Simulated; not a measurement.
# CH6ClGaSi: trial inputs and their diagnosis

Aim: try 3 inputs for CH6ClGaSi as typed, read how each ends, and find what has to change.

Method: the settings change from run to run; program: unnamed code, Gaussian basis.

## Step 1: The molecule

The geometry comes from an earlier relaxation with PBE0-D4 in a triple-zeta def2 set; it is a stationary point, not always the lowest conformer.

10 atoms, charge 0, spin multiplicity 1.

Atoms are counted from 1 here; the program's logs count them from 0.

Bond lengths: C1–Ga2 1.960 Å, C1–H5 1.093 Å, C1–H6 1.093 Å, C1–H7 1.090 Å, Ga2–Si3 2.409 Å, Ga2–Cl4 2.170 Å, Si3–H8 1.485 Å, Si3–H9 1.490 Å, Si3–H10 1.490 Å. Angles: Ga2–C1–H5 110.0°, Ga2–C1–H6 110.1°, Ga2–C1–H7 110.7°, H5–C1–H6 107.5°, H5–C1–H7 109.2°, H6–C1–H7 109.2°, C1–Ga2–Si3 131.1°, C1–Ga2–Cl4 114.5°, Si3–Ga2–Cl4 114.4°, Ga2–Si3–H8 111.7°, Ga2–Si3–H9 109.7°, Ga2–Si3–H10 109.8°, H8–Si3–H9 109.0°, H8–Si3–H10 109.0°, H9–Si3–H10 107.6°.

## Step 2: Attempt 1

The input, in.yaml:

```yaml
crystal:
  periodic: [false, false, false]
  atoms:
    - {symbol: C, position_ang: [-1.770151, 2.972271, -1.453140]}
    - {symbol: Ga, position_ang: [-0.822297, -0.538075, -0.750346]}
    - {symbol: Si, position_ang: [2.373202, -2.286982, 1.981047]}
    - {symbol: Cl, position_ang: [-3.027635, -3.334863, -2.781571]}
    - {symbol: H, position_ang: [-0.160048, 3.994551, -2.246022]}
    - {symbol: H, position_ang: [-2.309458, 3.927085, 0.296864]}
    - {symbol: H, position_ang: [-3.341747, 3.050860, -2.781458]}
    - {symbol: H, position_ang: [2.393066, -5.091769, 1.890378]}
    - {symbol: H, position_ang: [1.914222, -1.460742, 4.632791]}
    - {symbol: H, position_ang: [4.907691, -1.329089, 1.216934]}
basis:
  gaussian: {orbitals: x2c-TZVPPall}
magnetization: {spin_polarized: true, initial_magnetization: 2}
hamiltonian: {xc: {name: HF}}
correlation: {method: rpa, electrons: outside_noble_gas}
scf: {lower_state_search: off}
```

On the command line:

```bash
$ dft run in.yaml --threads 4 --pin off --events-out ev --progress --plain --max-ram 10444MiB
```

The log of the run:

```text
Functional definition: HF
  name "HF"
  cite "Fock, Z. Phys. 61, 126 (1930) doi:10.1007/BF01340294"
  parent pbe
  exchange = exact_x
  correlation = 0
these checks for a lower state are left out or cut short: stability, starts, cluster_reference, orbital_swaps, neighbouring_geometries, increment
1425 factors; integrals over basis functions are off by at most 8.4e-4 eV
mean field evaluation 1: about -74363.8169 eV, gradient 2.1e1 eV
mean field evaluation 2: about -74363.8218 eV, gradient 2.1e1 eV
mean field evaluation 4: about -74369.3151 eV, gradient 8.1e0 eV
mean field evaluation 8: about -74373.6231 eV, gradient 5.1e0 eV
mean field evaluation 16: about -74375.9272 eV, gradient 5.5e-2 eV
mean field evaluation 32: about -74375.9455 eV, gradient 2.6e-6 eV
mean field -74375.94545015 eV, -2733.2655814666 hartree, gradient 2.6e-6 eV, S^2 5.362095; 0 other end points of the search recorded, 0 dependent functions left out
25 core orbitals not correlated: weight in the atoms' cores, before any rotation towards them, 1.000 or more for the frozen orbitals, at most 0.000 for the correlated occupied ones
reference -74375.94545015 eV, -2733.2655814666 hartree; 13, 11 occupied and 209, 211 virtual orbitals, 1425 factors
Total energy: -74391.54730003 eV, -2733.8389388741 hartree
Relativity: scalar
Checks for a lower state left out: stability, starts, cluster_reference, orbital_swaps, neighbouring_geometries, increment
```

It took 8.5 s on 4 threads of INTEL XEON PLATINUM 8581C at 2.10GHz, shared host; peak memory 0.72 GiB.

Diagnosis: It ended without an error, which proves nothing about the input. The coordinates are in bohr but typed as ångström. The shortest distance is 2.06 Å (C1–H7), against 1.09 Å in the relaxed molecule. It also asks for charge 0 and multiplicity 3, another species or state than the molecule above. Its energy is no property of the relaxed molecule. To mend it, take the coordinates from the file in ångström, and set charge and spin to those of the species named.

## Step 3: Attempt 2

The input, in.yaml:

```yaml
crystal:
  periodic: [false, false, false]
  atoms:
    - {symbol: C, position_ang: [-0.603250, 1.012920, -0.424470]}
    - {symbol: Ga, position_ang: [-0.240198, -0.157175, -0.255710]}
    - {symbol: Si, position_ang: [0.808763, -0.668041, 0.675121]}
    - {symbol: Cl, position_ang: [-1.031788, -0.974133, -0.812513]}
    - {symbol: H, position_ang: [-0.054543, 1.361303, -0.656076]}
    - {symbol: H, position_ang: [-0.674606, 1.338311, 0.101168]}
    - {symbol: H, position_ang: [-1.138834, 0.891174, -0.812480]}
    - {symbol: H, position_ang: [0.815533, -1.487335, 0.552190]}
    - {symbol: H, position_ang: [0.652348, -0.426691, 1.578809]}
    - {symbol: H, position_ang: [1.433565, -0.452940, 0.414719]}
basis:
  gaussian: {orbitals: "6-31G*"}
hamiltonian: {xc: {name: revPBE0}, dispersion: d4}
```

Launched as before.

The log of the run (excerpt; [...] marks lines left out):

```text
Functional definition: revPBE0
  name "revPBE0"
  cite "Zhang & Yang, Phys. Rev. Lett. 80, 890 (1998) doi:10.1103/PhysRevLett.80.890"
  cite "Adamo & Barone, J. Chem. Phys. 110, 6158 (1999) doi:10.1063/1.478522"
  cite "Perdew, Burke & Ernzerhof, Phys. Rev. Lett. 77, 3865 (1996) doi:10.1103/PhysRevLett.77.3865"
[...]
980 factors; integrals over basis functions are off by at most 6.3e-4 eV
[...]
mean field -73767.35627844 eV, -2710.9003419227 hartree, gradient 5.1e-5 eV, S^2 0.000000; 0 other end points of the search recorded, 0 dependent functions left out
reference -73767.35632736 eV, -2710.9003437204 hartree; 37, 37 occupied and 63, 63 virtual orbitals, 980 factors
Total energy: -73768.12460006 eV, -2710.9285772215 hartree
```

Run time: 1.1 s. Hardware: 4 threads of INTEL XEON PLATINUM 8581C at 2.10GHz, shared host; peak memory 0.49 GiB.

Diagnosis: The run converged, but a converged run isn't a right one. The geometry is squeezed well below its size. The shortest distance is 0.62 Å (C1–H6), against 1.09 Å in the relaxed molecule. Its coordinates are also moved off the relaxed structure. Its energy is no property of the relaxed molecule. To mend it, use the relaxed coordinates.

## Step 4: Attempt 3

The input, in.yaml:

```yaml
crystal:
  periodic: [false, false, false]
  atoms:
    - {symbol: C, position_ang: [-0.851915, 1.461428, -0.794842]}
    - {symbol: Ga, position_ang: [-0.312125, -0.242574, -0.385328]}
    - {symbol: Si, position_ang: [1.316895, -1.382487, 1.090274]}
    - {symbol: Cl, position_ang: [-1.421601, -1.715830, -1.406498]}
    - {symbol: H, position_ang: [-0.009217, 2.127089, -0.975075]}
    - {symbol: H, position_ang: [-1.210889, 2.011695, 0.150369]}
    - {symbol: H, position_ang: [-1.566173, 1.621967, -1.601365]}
    - {symbol: H, position_ang: [1.373989, -2.889931, 1.084411]}
    - {symbol: H, position_ang: [0.932317, -0.861128, 2.352046]}
    - {symbol: H, position_ang: [2.719187, -0.607483, 0.616980]}
basis:
  gaussian: {orbitals: def2-mTZVP}
hamiltonian: {xc: {name: wB97X}}
accuracy: high
relax: {f_tol: 0.0001, max_steps: 1}
```

The command is unchanged.

The log of the run:

```text
Functional definition: wB97X
  name "wB97X"
  cite "Chai & Head-Gordon, J. Chem. Phys. 128, 084106 (2008) doi:10.1063/1.2834918"
  cite "Becke, J. Chem. Phys. 107, 8554 (1997) doi:10.1063/1.475007"
  parameter omega = 0.3/bohr
  parameter cx = 0.157706
  parameter cx1 = 0.726479
  parameter cx2 = 1.04760
  parameter cx3 = -5.70635
  parameter cx4 = 13.2794
  parameter css1 = -4.33879
  parameter css2 = 18.2308
  parameter css3 = -31.7430
  parameter css4 = 17.2901
  parameter cos1 = 2.37031
  parameter cos2 = -11.3995
  parameter cos3 = 6.58405
  parameter cos4 = -3.78132
  # The coefficients of nought are those of the uniform gas.
  exchange = spin_sum(e_x_unif_sr(omega)*poly(b97_u_x, 1 - cx, cx1, cx2, cx3, cx4)) + cx*exact_x_sr(omega)
      + exact_x_lr(omega)
  correlation = spin_sum(e_c_pw_same_spin*poly(b97_u_same, 1, css1, css2, css3, css4))
      + integral(e_c_pw_opposite_spin*poly(b97_u_opposite, 1, cos1, cos2, cos3, cos4))
2522 factors; integrals over basis functions are off by at most 3.0e-9 eV
504 factors; integrals over basis functions are off by at most 9.5e-10 eV
mean field evaluation 1: about -73911.6301 eV, gradient 4.3e1 eV
mean field evaluation 2: about -73913.0590 eV, gradient 3.8e1 eV
mean field evaluation 4: about -73915.3217 eV, gradient 1.6e0 eV
mean field evaluation 8: about -73915.3829 eV, gradient 1.6e-1 eV
mean field evaluation 16: about -73915.3830 eV, gradient 3.1e-5 eV
mean field -73915.38302534 eV, -2716.3402245352 hartree, gradient 8.7e-8 eV, S^2 0.000000; 0 other end points of the search recorded, 0 dependent functions left out
the calculation of the forces begins
reference -73915.38302147 eV, -2716.3402243929 hartree; 37, 37 occupied and 80, 80 virtual orbitals, 2522 factors
relax step   1: F+E_penalty+E_count = -73915.38302534 eV  Δ(F+E_penalty+E_count) = +0.000e0 eV  max|allowed force component| = 3.807e0 eV/Å  Δτ_max = 0.0000 Å  (34 SCF iters, accepted)
Error: geometry relaxation did not converge after 1 steps: max|allowed force component| = 3.81e0 eV/Å (threshold 1.0e-4). Raise `relax.max_steps` over both its present limit and 1, loosen `relax.f_tol`, or start from a geometry closer to equilibrium. Where this run's directory can be resumed (`checkpoint.write`), a resume goes on for up to `relax.max_steps` more
```

Wall time 11 s (4 threads of INTEL XEON PLATINUM 8581C at 2.10GHz, shared host); peak memory 0.91 GiB.

What is wrong: The run did not converge. The relaxation is allowed too few steps for its threshold. The start was also shaken off the relaxed geometry, so there is far to go. Fix: raise relax.max_steps.

## Step 5: Summary

```
attempt             level          ended                                                      cause   time
      1  RPA/x2c-TZVPPall      converged          the coordinates are in bohr but typed as ångström  8.5 s
      2    revPBE0/6-31G*      converged               the geometry is squeezed well below its size  1.1 s
      3  wB97X/def2-mTZVP  not converged  the relaxation is allowed too few steps for its threshold   11 s
```

In words: 2 converged, 1 not converged. The dangerous case is the input that converges on a wrong geometry, charge, spin, basis or grid: often only a look at the input shows it.

Hardware for the timed runs behind this: 4 threads of Intel Xeon Platinum 8581C. The machines were shared with other jobs. The program was a development build.
